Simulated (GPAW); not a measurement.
Ti3Se:

```
Se Ti
1.0
     3.19745    0.00000    0.00000
    -1.59872    2.76907    0.00000
     0.00000    0.00000    7.94275
Se Ti
1 3
Direct
  0.00000 0.00000 0.00000
  0.66667 0.33333 0.50000
  0.33333 0.66667 0.77290
  0.33333 0.66667 0.22710
```

The cell comes from a database or a generator and needn't be the stable form of this composition.

* Program: GPAW 26.7.0
* Task: relaxation of cell and atoms
* Functional: PBEsol
* Dispersion: D3(BJ)
* Potentials or basis: PAW data sets generated in the run's folder for this functional
* Cutoff: 600 eV
* Basis: pw
* k mesh: 6 × 6 × 3
* Occupations: fermi-dirac, width 0.05 eV
* Spin: no spin polarisation

At the start: pressure -9.7 GPa; volume 17.58 Å³/atom.

How do energy, volume and symmetry change on relaxing?

Over 12 steps the energy falls by 41.7 meV/atom and the volume is 16.11 Å³/atom (-8.4 %); space group P-6m2 (No. 187, to 0.05 Å).

Step by step:
```tsv
step	energy change (eV)	largest force (eV/Å)	pressure (GPa)	volume (Å³)
1	0.0000	0.0944	-9.75	70.32
2	-0.0431	0.0442	-8.60	69.52
3	-0.1580	0.3128	0.74	64.35
4	-0.1626	0.2304	-0.14	64.72
5	-0.1655	0.1278	-0.48	64.81
6	-0.1669	0.0025	-0.36	64.65
7	-0.1666	0.0169	-0.10	64.50
8	-0.1667	0.0140	0.03	64.44
9	-0.1664	0.0083	0.13	64.39
10	-0.1663	0.0002	0.20	64.36
11	-0.1664	0.0035	0.15	64.37
12	-0.1667	0.0021	0.05	64.42
```

Final structure:
```
Se Ti
1.0
     3.09768    0.00000    0.00000
    -1.54884    2.68267    0.00000
     0.00000    0.00000    7.75226
Se Ti
1 3
Direct
  0.00000 0.00000 0.00000
  0.66667 0.33333 0.50000
  0.33333 0.66667 0.77085
  0.33333 0.66667 0.22915
```

Caveat: the k mesh is coarse (spacing up to 0.38 Å⁻¹), so the values aren't converged; the real-space grid changes only in steps as the cell moves; pairwise dispersion overbinds metals, which lowers pressure and volume.

Timing: the PBEsol+D3(BJ) cell relaxation behind this (4 atoms in its input) took 4.4 min of wall time on one thread of Arm Neoverse V2. The host was shared with other jobs.
